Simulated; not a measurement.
# CeO2 (fluorite): from the first guess to the electronic structure

Task: find the zero-pressure cell of CeO2 (fluorite) and describe its electrons.

Program: an electronic-structure code. Level of theory: DFT r²SCAN, scalar-relativistic, plane waves, PAW (the target; the first runs use scalar-relativistic PBE). These are calculated values, not measurements.

3 further runs of the same task are left out: 1 that didn't finish, 2 set aside as unsound or not needed. Runs told in other sessions of the task aren't counted.

**What was measured.**

“Size Dependence of Lattice Parameter and Electronic Structure in CeO 2 Nanoparticles”, 2020, arxiv:2010.07939 reports, for a powder of CeO2: lattice constant a 5.411 ± 0.001 Å.

From “Observation of Fast Low‐Temperature Oxygen Ion Conduction in CeO2/β"‐Al2O3 Heterostructure”, 2024, pmc:11425223, for a powder of CeO2: band gap 3.27 eV (direct).

How close the calculation comes is told below.

## Step 1: The system as given

The structure is cubic, space group Fm-3m (No. 225). The conventional cell has a = 5.428 Å, b = 5.428 Å, c = 5.428 Å, α = 90.00°, β = 90.00°, γ = 90.00°. Ce (site symmetry m-3m) is surrounded by 8 O at 2.35 Å. O (site symmetry -43m) has 4 Ce at 2.35 Å in its first shell of neighbours.

Coordinates:

```cif
data_structure
_symmetry_space_group_name_H-M 'P 1'
_symmetry_Int_Tables_number 1
_cell_length_a 3.8380
_cell_length_b 3.8380
_cell_length_c 3.8380
_cell_angle_alpha 60.000
_cell_angle_beta 60.000
_cell_angle_gamma 60.000
_cell_volume 39.97
loop_
_atom_site_label
_atom_site_type_symbol
_atom_site_fract_x
_atom_site_fract_y
_atom_site_fract_z
_atom_site_occupancy
Ce1 Ce 0.00000 0.00000 0.00000 1
O1 O 0.25000 0.25000 0.25000 1
O2 O 0.75000 0.75000 0.75000 1
```

## Step 2: The first run (PBE, 6×6×6 mesh)

File input.yaml:

```yaml
crystal:
  lattice:
    - [0.0, 2.7138479414, 2.7138479414]
    - [2.7138479414, 0.0, 2.7138479414]
    - [2.7138479414, 2.7138479414, 0.0]
  atoms:
    - { symbol: Ce, position: [0.0, 0.0, 0.0] }
    - { symbol: O, position: [0.25, 0.25, 0.25] }
    - { symbol: O, position: [0.75, 0.75, 0.75] }
basis:
  ecutwfc: 420
  ecutrho_ratio: 4
kpoints:
  mp_grid: { grid: [6, 6, 6] }
hamiltonian:
  xc: pbe
scf:
  occupations: { method: gaussian, width: 0.05 }
output:
  forces: true
  stress: true
  eigenvalues: true
```

Run with:

```bash
> dft run input.yaml --threads 4 --pin off --max-ram 7168MiB --backend cpu --events-out ev --progress --plain --runs-dir out
```

What it wrote, shortened:

```text
Warning: RAYON_NUM_THREADS=4 ignored (pool sized by the plan → 4); use --threads N
band count auto-derived: 22 (N_el = 24.0; filled up to band 12; 16 by the electrons, moments and atoms)
[...]
Pseudopotentials: kind: paw
Pseudopotential: Ce, paw, valence charge 12, recommended cutoff 420 eV (normal), Ce.paw
Pseudopotential: O, paw, valence charge 6, recommended cutoff 420 eV (normal), O.paw
Functional definition: PBE
[...]
Crystal: 3 atoms, lattice volume = 39.975 Å³
Basis set: ecut = 420 eV, 749 PW (Γ), exchange–correlation on 54×54×54 points (8 copies of the dense FFT grid, shifted against one another)
Bands: 22, of which v1, the nominal top of the filled ones, is band 12 counted from 1 (11 counted from 0)
Symmetry: 48 space group operations
Space group: Fm-3m (ITA 225), of the structure as read, at distance tolerance 3.4e-5 Å
k-points: 16 of 216
[...]
SCF iter   1: F=—  HF=-7715.813556 eV  |F-HF|=—  |Δ(HF+E_count)|=         —  Δρ=4.40e-3  dr2=4.74e-3  ethr=1.77e-3  ⟨swp⟩=5.8  Hψ=1696  notcnv=0
[...]
SCF iter   8: F=-7715.817037 eV  HF=-7715.817037 eV  |F-HF|=1.25e-9  |Δ(HF+E_count)|=   8.37e-9  Δρ=2.19e-6  dr2=1.65e-9  ethr=3.48e-11  ⟨swp⟩=2.2  Hψ=1067  notcnv=0
[...]
SCF converged after 8 iterations
Free energy (F): -7715.817037 eV
[...]
E sigma→0 (E₀):  -7715.817037 eV
Fermi energy:    11.977764 eV
[...]
--- Forces (eV/Å), atoms counted from 1 ---
  atom   1  Ce    -0.00000000     0.00000000    -0.00000000
  atom   2  O      0.00000000    -0.00000000    -0.00000000
  atom   3  O     -0.00000000     0.00000000    -0.00000000
[...]
--- Stress (GPa, compression-positive) ---
        3.668016       0.000000       0.000000
        0.000000       3.668016       0.000000
        0.000000       0.000000       3.668016
  P = ⅓ Tr σ = 3.6680 GPa (36.680 kbar)
--- Band table (eV; the first three rows and the last of 16) ---
  k-point 0: bands = ["-21.3775", "-5.2562", "-4.3119", "-3.6008", "-3.6008", "-3.6008", "7.2255", "7.2255", "7.2255", "10.4529", "10.4529", "10.4529", "13.3336", "13.3336", "13.3336", "13.5772", "13.9820", "13.9820", "13.9820", "17.1129", "17.1129", "18.0241"]
[...]
```

Run time: 0.42 s. Hardware: 4 threads of Arm Neoverse V2, shared host; peak memory 0.3 GiB.

This gives: volume 13.325 Å³/atom, pressure 3.67 GPa, mesh gap 2.07 eV.

## Step 3: Next volume: 13.651 Å³/atom (PBE, 6×6×6 mesh)

input.yaml: that of step 2 with these lines changed.

```diff
@@ -2,5 +2,5 @@
   lattice:
-    - [0.0, 2.7138479414, 2.7138479414]
-    - [2.7138479414, 0.0, 2.7138479414]
-    - [2.7138479414, 2.7138479414, 0.0]
+    - [0.0, 2.7357910138, 2.7357910138]
+    - [2.7357910138, 0.0, 2.7357910138]
+    - [2.7357910138, 2.7357910138, 0.0]
   atoms:
```

Run with:

```bash
> dft run input.yaml --threads 4 --pin off --max-ram 7168MiB --backend cpu --events-out ev --progress --plain --runs-dir out
```

What it wrote, shortened:

```text
Warning: RAYON_NUM_THREADS=4 ignored (pool sized by the plan → 4); use --threads N
band count auto-derived: 22 (N_el = 24.0; filled up to band 12; 16 by the electrons, moments and atoms)
[...]
[... 4 set-up lines as earlier in the session ...]
[...]
Crystal: 3 atoms, lattice volume = 40.952 Å³
Basis set: ecut = 420 eV, 821 PW (Γ), exchange–correlation on 54×54×54 points (8 copies of the dense FFT grid, shifted against one another)
Bands: 22, of which v1, the nominal top of the filled ones, is band 12 counted from 1 (11 counted from 0)
[... 2 set-up lines as earlier in the session ...]
k-points: 16 of 216
[...]
SCF iter   1: F=—  HF=-7715.822102 eV  |F-HF|=—  |Δ(HF+E_count)|=         —  Δρ=4.58e-3  dr2=5.88e-3  ethr=1.77e-3  ⟨swp⟩=5.9  Hψ=1712  notcnv=0
[...]
SCF iter   7: F=-7715.825532 eV  HF=-7715.825532 eV  |F-HF|=1.05e-8  |Δ(HF+E_count)|=   2.73e-7  Δρ=7.36e-6  dr2=2.06e-8  ethr=4.17e-10  ⟨swp⟩=8.9  Hψ=1673  notcnv=0
[...]
SCF converged after 7 iterations
Free energy (F): -7715.825532 eV
[...]
E sigma→0 (E₀):  -7715.825532 eV
Fermi energy:    11.554135 eV
[...]
--- Forces (eV/Å), atoms counted from 1 ---
  atom   1  Ce    -0.00000000    -0.00000000    -0.00000000
  atom   2  O      0.00000000    -0.00000000     0.00000000
  atom   3  O      0.00000000     0.00000000    -0.00000000
[...]
--- Stress (GPa, compression-positive) ---
       -0.693675       0.000000      -0.000000
        0.000000      -0.693675       0.000000
       -0.000000       0.000000      -0.693675
  P = ⅓ Tr σ = -0.6937 GPa (-6.937 kbar)
--- Band table (eV; the first three rows and the last of 16) ---
[... band rows left out ...]
[...]
```

Wall time 0.39 s (4 threads of Arm Neoverse V2, shared host); peak memory 0.3 GiB.

Read off: volume 13.651 Å³/atom, pressure -0.69 GPa, gap on the mesh 2.00 eV.

## Step 4: Next volume: 13.596 Å³/atom (PBE, 6×6×6 mesh)

input.yaml: that of step 3 with these lines changed.

```diff
@@ -2,5 +2,5 @@
   lattice:
-    - [0.0, 2.7357910138, 2.7357910138]
-    - [2.7357910138, 0.0, 2.7357910138]
-    - [2.7357910138, 2.7357910138, 0.0]
+    - [0.0, 2.7321254566, 2.7321254566]
+    - [2.7321254566, 0.0, 2.7321254566]
+    - [2.7321254566, 2.7321254566, 0.0]
   atoms:
```

Run with:

```bash
> dft run input.yaml --threads 4 --pin off --max-ram 7168MiB --backend cpu --events-out ev --progress --plain --runs-dir out
```

What it wrote, shortened:

```text
Warning: RAYON_NUM_THREADS=4 ignored (pool sized by the plan → 4); use --threads N
band count auto-derived: 22 (N_el = 24.0; filled up to band 12; 16 by the electrons, moments and atoms)
[...]
[... 4 set-up lines as earlier in the session ...]
[...]
Crystal: 3 atoms, lattice volume = 40.788 Å³
Basis set: ecut = 420 eV, 821 PW (Γ), exchange–correlation on 54×54×54 points (8 copies of the dense FFT grid, shifted against one another)
Bands: 22, of which v1, the nominal top of the filled ones, is band 12 counted from 1 (11 counted from 0)
[... 2 set-up lines as earlier in the session ...]
k-points: 16 of 216
[...]
SCF iter   1: F=—  HF=-7715.822811 eV  |F-HF|=—  |Δ(HF+E_count)|=         —  Δρ=4.54e-3  dr2=5.62e-3  ethr=1.77e-3  ⟨swp⟩=5.9  Hψ=1738  notcnv=0
[...]
SCF iter   7: F=-7715.826316 eV  HF=-7715.826316 eV  |F-HF|=2.93e-9  |Δ(HF+E_count)|=   3.89e-7  Δρ=6.29e-6  dr2=1.32e-8  ethr=4.17e-10  ⟨swp⟩=8.9  Hψ=1661  notcnv=0
[...]
SCF converged after 7 iterations
Free energy (F): -7715.826316 eV
[...]
E sigma→0 (E₀):  -7715.826316 eV
Fermi energy:    11.623911 eV
[...]
--- Forces (eV/Å), atoms counted from 1 ---
  atom   1  Ce    -0.00000000     0.00000000     0.00000000
  atom   2  O      0.00000000     0.00000000    -0.00000000
  atom   3  O      0.00000000     0.00000000     0.00000000
[...]
--- Stress (GPa, compression-positive) ---
        0.001893      -0.000000      -0.000000
       -0.000000       0.001893      -0.000000
       -0.000000       0.000000       0.001893
  P = ⅓ Tr σ = 0.0019 GPa (0.019 kbar)
--- Band table (eV; the first three rows and the last of 16) ---
[... band rows left out ...]
[...]
```

It took 0.39 s on 4 threads of Arm Neoverse V2, shared host; peak memory 0.31 GiB.

Read off: volume 13.596 Å³/atom, pressure 0.00 GPa, mesh gap 2.01 eV.

## Step 5: First run at r²SCAN

input.yaml: that of step 4 with these lines changed.

```diff
@@ -10,8 +10,8 @@
 basis:
-  ecutwfc: 420
+  ecutwfc: 500
   ecutrho_ratio: 4
 kpoints:
-  mp_grid: { grid: [6, 6, 6] }
+  mp_grid: { grid: [8, 8, 8] }
 hamiltonian:
-  xc: pbe
+  xc: r2scan
 scf:
```

Run with:

```bash
> dft run input.yaml --threads 4 --pin off --max-ram 7168MiB --backend cpu --events-out ev --progress --plain --runs-dir out
```

What it wrote, shortened:

```text
Warning: RAYON_NUM_THREADS=4 ignored (pool sized by the plan → 4); use --threads N
band count auto-derived: 22 (N_el = 24.0; filled up to band 12; 16 by the electrons, moments and atoms)
[...]
[... 1 set-up line as earlier in the session ...]
Pseudopotential: Ce, paw, valence charge 12, recommended cutoff 500 eV (meta_gga), Ce.paw
Pseudopotential: O, paw, valence charge 6, recommended cutoff 500 eV (meta_gga), O.paw
Functional definition: r2SCAN
[...]
Crystal: 3 atoms, lattice volume = 40.788 Å³
Basis set: ecut = 500 eV, 1037 PW (Γ), exchange–correlation on 120×120×120 points (64 copies of the dense FFT grid, shifted against one another)
Bands: 22, of which v1, the nominal top of the filled ones, is band 12 counted from 1 (11 counted from 0)
[... 2 set-up lines as earlier in the session ...]
k-points: 29 of 512
[...]
SCF iter   1: F=—  HF=-7735.911815 eV  |F-HF|=—  |Δ(HF+E_count)|=         —  Δρ=1.75e-1  dr2=5.86e0  dr2_τ=2.62e-1  ethr=3.10e-3  ⟨swp⟩=5.3  Hψ=2712  notcnv=0
[...]
iteration 6: the lowest order of the open f orbitals that was found in this iteration's bands is taken; no other order was found there
[...]
SCF iter  14: F=-7732.813881 eV  HF=-7732.813881 eV  |F-HF|=3.46e-8  |Δ(HF+E_count)|=   5.96e-8  Δρ=9.46e-6  dr2=3.71e-8  dr2_τ=9.75e-10  ethr=5.29e-11  ⟨swp⟩=7.4  Hψ=3120  notcnv=0
[...]
SCF converged after 14 iterations
Free energy (F): -7732.813881 eV
[...]
E sigma→0 (E₀):  -7732.813881 eV
Fermi energy:    11.538964 eV
[...]
--- Forces (eV/Å), atoms counted from 1 ---
  atom   1  Ce    -0.00000000    -0.00000000    -0.00000000
  atom   2  O      0.00000000    -0.00000000     0.00000000
  atom   3  O      0.00000000    -0.00000000    -0.00000000
[...]
--- Stress (GPa, compression-positive) ---
       -2.744535      -0.000000      -0.000000
        0.000000      -2.744535      -0.000000
       -0.000000       0.000000      -2.744535
  P = ⅓ Tr σ = -2.7445 GPa (-27.445 kbar)
--- Band table (eV; the first three rows and the last of 29) ---
[... band rows left out ...]
[...]
```

Run time: 3.2 s. Hardware: 4 threads of Arm Neoverse V2, shared host; peak memory 0.43 GiB.

Read off: volume 13.596 Å³/atom, pressure -2.74 GPa, gap on the mesh 2.15 eV.

## Step 6: Stepping to 13.347 Å³/atom

input.yaml: that of step 5 with these lines changed.

```diff
@@ -2,5 +2,5 @@
   lattice:
-    - [0.0, 2.7321254566, 2.7321254566]
-    - [2.7321254566, 0.0, 2.7321254566]
-    - [2.7321254566, 2.7321254566, 0.0]
+    - [0.0, 2.7153596436, 2.7153596436]
+    - [2.7153596436, 0.0, 2.7153596436]
+    - [2.7153596436, 2.7153596436, 0.0]
   atoms:
```

Run with:

```bash
> dft run input.yaml --threads 4 --pin off --max-ram 7168MiB --backend cpu --events-out ev --progress --plain --runs-dir out
```

What it wrote, shortened:

```text
Warning: RAYON_NUM_THREADS=4 ignored (pool sized by the plan → 4); use --threads N
band count auto-derived: 22 (N_el = 24.0; filled up to band 12; 16 by the electrons, moments and atoms)
[...]
[... 4 set-up lines as earlier in the session ...]
[...]
Crystal: 3 atoms, lattice volume = 40.042 Å³
Basis set: ecut = 500 eV, 965 PW (Γ), exchange–correlation on 120×120×120 points (64 copies of the dense FFT grid, shifted against one another)
Bands: 22, of which v1, the nominal top of the filled ones, is band 12 counted from 1 (11 counted from 0)
[... 2 set-up lines as earlier in the session ...]
k-points: 29 of 512
[...]
SCF iter   1: F=—  HF=-7735.918362 eV  |F-HF|=—  |Δ(HF+E_count)|=         —  Δρ=1.78e-1  dr2=5.98e0  dr2_τ=2.78e-1  ethr=3.10e-3  ⟨swp⟩=5.3  Hψ=2762  notcnv=0
[...]
iteration 6: the lowest order of the open f orbitals that was found in this iteration's bands is taken; no other order was found there
[...]
SCF iter  14: F=-7732.818722 eV  HF=-7732.818722 eV  |F-HF|=7.08e-10  |Δ(HF+E_count)|=   9.53e-9  Δρ=2.13e-6  dr2=1.07e-9  dr2_τ=8.33e-11  ethr=9.96e-11  ⟨swp⟩=2.2  Hψ=1966  notcnv=0
[...]
SCF converged after 14 iterations
Free energy (F): -7732.818722 eV
[...]
E sigma→0 (E₀):  -7732.818722 eV
Fermi energy:    11.869124 eV
[...]
--- Forces (eV/Å), atoms counted from 1 ---
  atom   1  Ce    -0.00000000     0.00000000     0.00000000
  atom   2  O      0.00000000     0.00000000     0.00000000
  atom   3  O      0.00000000     0.00000000    -0.00000000
[...]
--- Stress (GPa, compression-positive) ---
        0.709439      -0.000000       0.000000
       -0.000000       0.709439      -0.000000
        0.000000      -0.000000       0.709439
  P = ⅓ Tr σ = 0.7094 GPa (7.094 kbar)
--- Band table (eV; the first three rows and the last of 29) ---
[... band rows left out ...]
[...]
```

Run time: 3.2 s. Hardware: 4 threads of Arm Neoverse V2, shared host; peak memory 0.43 GiB.

This gives: volume 13.347 Å³/atom, pressure 0.71 GPa, mesh gap 2.22 eV.

## Step 7: Stepping to 13.396 Å³/atom

input.yaml: that of step 6 with these lines changed.

```diff
@@ -2,5 +2,5 @@
   lattice:
-    - [0.0, 2.7153596436, 2.7153596436]
-    - [2.7153596436, 0.0, 2.7153596436]
-    - [2.7153596436, 2.7153596436, 0.0]
+    - [0.0, 2.7186832541, 2.7186832541]
+    - [2.7186832541, 0.0, 2.7186832541]
+    - [2.7186832541, 2.7186832541, 0.0]
   atoms:
```

Run with:

```bash
> dft run input.yaml --threads 4 --pin off --max-ram 7168MiB --backend cpu --events-out ev --progress --plain --runs-dir out
```

What it wrote, shortened:

```text
Warning: RAYON_NUM_THREADS=4 ignored (pool sized by the plan → 4); use --threads N
band count auto-derived: 22 (N_el = 24.0; filled up to band 12; 16 by the electrons, moments and atoms)
[...]
[... 4 set-up lines as earlier in the session ...]
[...]
Crystal: 3 atoms, lattice volume = 40.189 Å³
Basis set: ecut = 500 eV, 965 PW (Γ), exchange–correlation on 120×120×120 points (64 copies of the dense FFT grid, shifted against one another)
Bands: 22, of which v1, the nominal top of the filled ones, is band 12 counted from 1 (11 counted from 0)
[... 2 set-up lines as earlier in the session ...]
k-points: 29 of 512
[...]
SCF iter   1: F=—  HF=-7735.919149 eV  |F-HF|=—  |Δ(HF+E_count)|=         —  Δρ=1.78e-1  dr2=5.95e0  dr2_τ=2.75e-1  ethr=3.10e-3  ⟨swp⟩=5.4  Hψ=2743  notcnv=0
[...]
iteration 5: the lowest order of the open f orbitals that was found in this iteration's bands is taken; no other order was found there
[...]
SCF iter  13: F=-7732.819060 eV  HF=-7732.819060 eV  |F-HF|=2.12e-9  |Δ(HF+E_count)|=   5.42e-8  Δρ=2.56e-6  dr2=2.70e-9  dr2_τ=1.21e-10  ethr=1.80e-10  ⟨swp⟩=8.5  Hψ=3366  notcnv=0
[...]
SCF converged after 13 iterations
Free energy (F): -7732.819060 eV
[...]
E sigma→0 (E₀):  -7732.819060 eV
Fermi energy:    11.803029 eV
[...]
--- Forces (eV/Å), atoms counted from 1 ---
  atom   1  Ce    -0.00000000     0.00000000     0.00000000
  atom   2  O      0.00000000    -0.00000000     0.00000000
  atom   3  O      0.00000000     0.00000000     0.00000000
[...]
--- Stress (GPa, compression-positive) ---
       -0.000238      -0.000000       0.000000
        0.000000      -0.000238       0.000000
       -0.000000       0.000000      -0.000238
  P = ⅓ Tr σ = -0.0002 GPa (-0.002 kbar)
--- Band table (eV; the first three rows and the last of 29) ---
[... band rows left out ...]
[...]
```

Run time: 3.2 s. Hardware: 4 threads of Arm Neoverse V2, shared host; peak memory 0.42 GiB.

Read off: volume 13.396 Å³/atom, pressure 0.00 GPa, gap on the mesh 2.20 eV.

## Step 8: Pressure against volume so far

```
step   level   mesh  relaxed  volume (Å³/atom)  pressure (GPa)
   2     PBE  6×6×6  nothing            13.325            3.67
   3     PBE  6×6×6  nothing            13.651           -0.69
   4     PBE  6×6×6  nothing            13.596            0.00
   5  r²SCAN  8×8×8  nothing            13.596           -2.74
   6  r²SCAN  8×8×8  nothing            13.347            0.71
   7  r²SCAN  8×8×8  nothing            13.396            0.00
```

The cell before and after:

| cell as typed | before | after | change |
| --- | --- | --- | --- |
| a (Å) | 3.838 | 3.845 | +0.2 % |
| b (Å) | 3.838 | 3.845 | +0.2 % |
| c (Å) | 3.838 | 3.845 | +0.2 % |
| volume (Å³/atom) | 13.325 | 13.396 | +0.5 % |
| shortest distance (Å) | 2.350 | 2.354 | +0.2 % |
| space group | Fm-3m | Fm-3m | same |

(Part 1 of 2 ends here.)
